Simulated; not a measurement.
# CsGeCl3: a Ge vacancy

What does a Ge vacancy do to the electrons of CsGeCl3? The defect is relaxed in a supercell and its densities are compared with the perfect crystal's.

Computed with an electronic-structure code (DFT PBE, scalar-relativistic, plane waves, PAW, unless a step's input says otherwise).

1 further run of the same task is left out (it didn't finish).

## Step 1: The system as given

The structure is trigonal, space group R3m (No. 160). Conventional cell: a = 7.694 Å, b = 7.694 Å, c = 9.535 Å, α = 90.00°, β = 90.00°, γ = 120.00°. Cs (site symmetry 3m) has 12 Cl at 3.86 to 3.90 Å as nearest neighbours. Ge (site symmetry 3m) is surrounded by 3 Cl at 2.37 Å. Cl (site symmetry m) has 1 Ge at 2.37 Å as nearest neighbours.

As a file:

```
CELL_PARAMETERS angstrom
7.69363 4.44192 6.35660
-7.69363 4.44192 6.35660
0.00000 -8.88384 6.35660
ATOMIC_POSITIONS crystal
Cs 0.49920 0.49920 0.49920
Cs 0.49920 0.49920 0.99920
Cs 0.49920 0.99920 0.49920
Cs 0.49920 0.99920 0.99920
Cs 0.99920 0.49920 0.49920
Cs 0.99920 0.49920 0.99920
Cs 0.99920 0.99920 0.49920
Cs 0.99920 0.99920 0.99920
Ge 0.25777 0.25777 0.25777
Ge 0.25777 0.25777 0.75777
Ge 0.25777 0.75777 0.25777
Ge 0.25777 0.75777 0.75777
Ge 0.75777 0.25777 0.25777
Ge 0.75777 0.25777 0.75777
Ge 0.75777 0.75777 0.25777
Ge 0.75777 0.75777 0.75777
Cl 0.24836 0.24836 0.47432
Cl 0.24836 0.24836 0.97432
Cl 0.24836 0.74836 0.47432
Cl 0.24836 0.74836 0.97432
Cl 0.74836 0.24836 0.47432
Cl 0.74836 0.24836 0.97432
Cl 0.74836 0.74836 0.47432
Cl 0.74836 0.74836 0.97432
Cl 0.24836 0.47432 0.24836
Cl 0.24836 0.47432 0.74836
Cl 0.24836 0.97432 0.24836
Cl 0.24836 0.97432 0.74836
Cl 0.74836 0.47432 0.24836
Cl 0.74836 0.47432 0.74836
Cl 0.74836 0.97432 0.24836
Cl 0.74836 0.97432 0.74836
Cl 0.47432 0.24836 0.24836
Cl 0.47432 0.24836 0.74836
Cl 0.47432 0.74836 0.24836
Cl 0.47432 0.74836 0.74836
Cl 0.97432 0.24836 0.24836
Cl 0.97432 0.24836 0.74836
Cl 0.97432 0.74836 0.24836
Cl 0.97432 0.74836 0.74836
```

The runs take a perfect supercell of 40 atoms; the defect goes to fractional position (0.258, 0.258, 0.258).

## Step 2: The perfect supercell

input.yaml

```yaml
crystal:
  lattice:
    - [7.693633, 4.441921, 6.356601]
    - [-7.693633, 4.441921, 6.356601]
    - [0.0, -8.883842, 6.356601]
  atoms:
    - { symbol: Cs, position: [0.499202, 0.499202, 0.499202] }
    - { symbol: Cs, position: [0.499202, 0.499202, 0.999202] }
    - { symbol: Cs, position: [0.499202, 0.999202, 0.499202] }
    - { symbol: Cs, position: [0.499202, 0.999202, 0.999202] }
    - { symbol: Cs, position: [0.999202, 0.499202, 0.499202] }
    - { symbol: Cs, position: [0.999202, 0.499202, 0.999202] }
    - { symbol: Cs, position: [0.999202, 0.999202, 0.499202] }
    - { symbol: Cs, position: [0.999202, 0.999202, 0.999202] }
    - { symbol: Ge, position: [0.257767, 0.257767, 0.257767] }
    - { symbol: Ge, position: [0.257767, 0.257767, 0.757767] }
    - { symbol: Ge, position: [0.257767, 0.757767, 0.257767] }
    - { symbol: Ge, position: [0.257767, 0.757767, 0.757767] }
    - { symbol: Ge, position: [0.757767, 0.257767, 0.257767] }
    - { symbol: Ge, position: [0.757767, 0.257767, 0.757767] }
    - { symbol: Ge, position: [0.757767, 0.757767, 0.257767] }
    - { symbol: Ge, position: [0.757767, 0.757767, 0.757767] }
    - { symbol: Cl, position: [0.248356, 0.248356, 0.474319] }
    - { symbol: Cl, position: [0.248356, 0.248356, 0.974319] }
    - { symbol: Cl, position: [0.248356, 0.748356, 0.474319] }
    - { symbol: Cl, position: [0.248356, 0.748356, 0.974319] }
    - { symbol: Cl, position: [0.748356, 0.248356, 0.474319] }
    - { symbol: Cl, position: [0.748356, 0.248356, 0.974319] }
    - { symbol: Cl, position: [0.748356, 0.748356, 0.474319] }
    - { symbol: Cl, position: [0.748356, 0.748356, 0.974319] }
    - { symbol: Cl, position: [0.248356, 0.474319, 0.248356] }
    - { symbol: Cl, position: [0.248356, 0.474319, 0.748356] }
    - { symbol: Cl, position: [0.248356, 0.974319, 0.248356] }
    - { symbol: Cl, position: [0.248356, 0.974319, 0.748356] }
    - { symbol: Cl, position: [0.748356, 0.474319, 0.248356] }
    - { symbol: Cl, position: [0.748356, 0.474319, 0.748356] }
    - { symbol: Cl, position: [0.748356, 0.974319, 0.248356] }
    - { symbol: Cl, position: [0.748356, 0.974319, 0.748356] }
    - { symbol: Cl, position: [0.474319, 0.248356, 0.248356] }
    - { symbol: Cl, position: [0.474319, 0.248356, 0.748356] }
    - { symbol: Cl, position: [0.474319, 0.748356, 0.248356] }
    - { symbol: Cl, position: [0.474319, 0.748356, 0.748356] }
    - { symbol: Cl, position: [0.974319, 0.248356, 0.248356] }
    - { symbol: Cl, position: [0.974319, 0.248356, 0.748356] }
    - { symbol: Cl, position: [0.974319, 0.748356, 0.248356] }
    - { symbol: Cl, position: [0.974319, 0.748356, 0.748356] }
basis:
  ecutwfc: 420
  fft_grid_basis: typed
kpoints:
  mp_grid: { grid: [3, 3, 3] }
hamiltonian:
  xc: pbe
scf:
  occupations: { method: gaussian, width: 0.05 }
output:
  forces: true
  stress: false
  eigenvalues: true
  bader: false
  write_density: true
  volumetric_format: npy
```

The run is started by

```sh
$ dft run input.yaml --threads 4 --pin off --max-ram 10240MiB --backend cpu --events-out ev --progress --plain --runs-dir out
```

What it wrote, shortened:

```text
Warning: RAYON_NUM_THREADS=4 ignored (pool sized by the plan → 4); use --threads N
[...]
Pseudopotentials: kind: paw
Pseudopotential: Cs, paw, valence charge 9, recommended cutoff 420 eV (normal), Cs.paw
Pseudopotential: Ge, paw, valence charge 14, recommended cutoff 420 eV (normal), Ge.paw
Pseudopotential: Cl, paw, valence charge 7, recommended cutoff 420 eV (normal), Cl.paw
Functional definition: PBE
[...]
Crystal: 40 atoms, lattice volume = 1303.402 Å³
Basis set: ecut = 420 eV, 25485 PW (Γ), exchange–correlation on 150×150×150 points (8 copies of the dense FFT grid, shifted against one another)
Bands: 216, of which v1, the nominal top of the filled ones, is band 176 counted from 1 (175 counted from 0)
[...]
SCF iter   7: F=-105688.444066 eV  HF=-105688.444066 eV  |F-HF|=2.39e-8  |Δ(HF+E_count)|=   3.93e-7  Δρ=9.21e-7  dr2=1.54e-8  ethr=2.84e-11  ⟨swp⟩=15.0  Hψ=5902  notcnv=0
[...]
SCF converged after 7 iterations
Free energy (F): -105688.444066 eV
[...]
E sigma→0 (E₀):  -105688.444066 eV
Fermi energy:    4.844431 eV
[...]
--- Forces (eV/Å), atoms counted from 1 ---
  atom   1  Cs     0.00000000     0.00000000     0.00679872
  atom   2  Cs     0.00000000     0.00000000     0.00679872
  atom   3  Cs     0.00000000     0.00000000     0.00679872
  atom   4  Cs     0.00000000     0.00000000     0.00679872
  atom   5  Cs     0.00000000     0.00000000     0.00679872
  atom   6  Cs     0.00000000     0.00000000     0.00679872
  atom   7  Cs     0.00000000     0.00000000     0.00679872
  atom   8  Cs     0.00000000     0.00000000     0.00679872
[...]
--- Band table (eV; the first three rows and the last of 6) ---
[...]
```

Wall time 59 s (4 threads of Arm Neoverse V1, shared host); peak memory 4.9 GiB.

(Continued in part 2 of 4.)
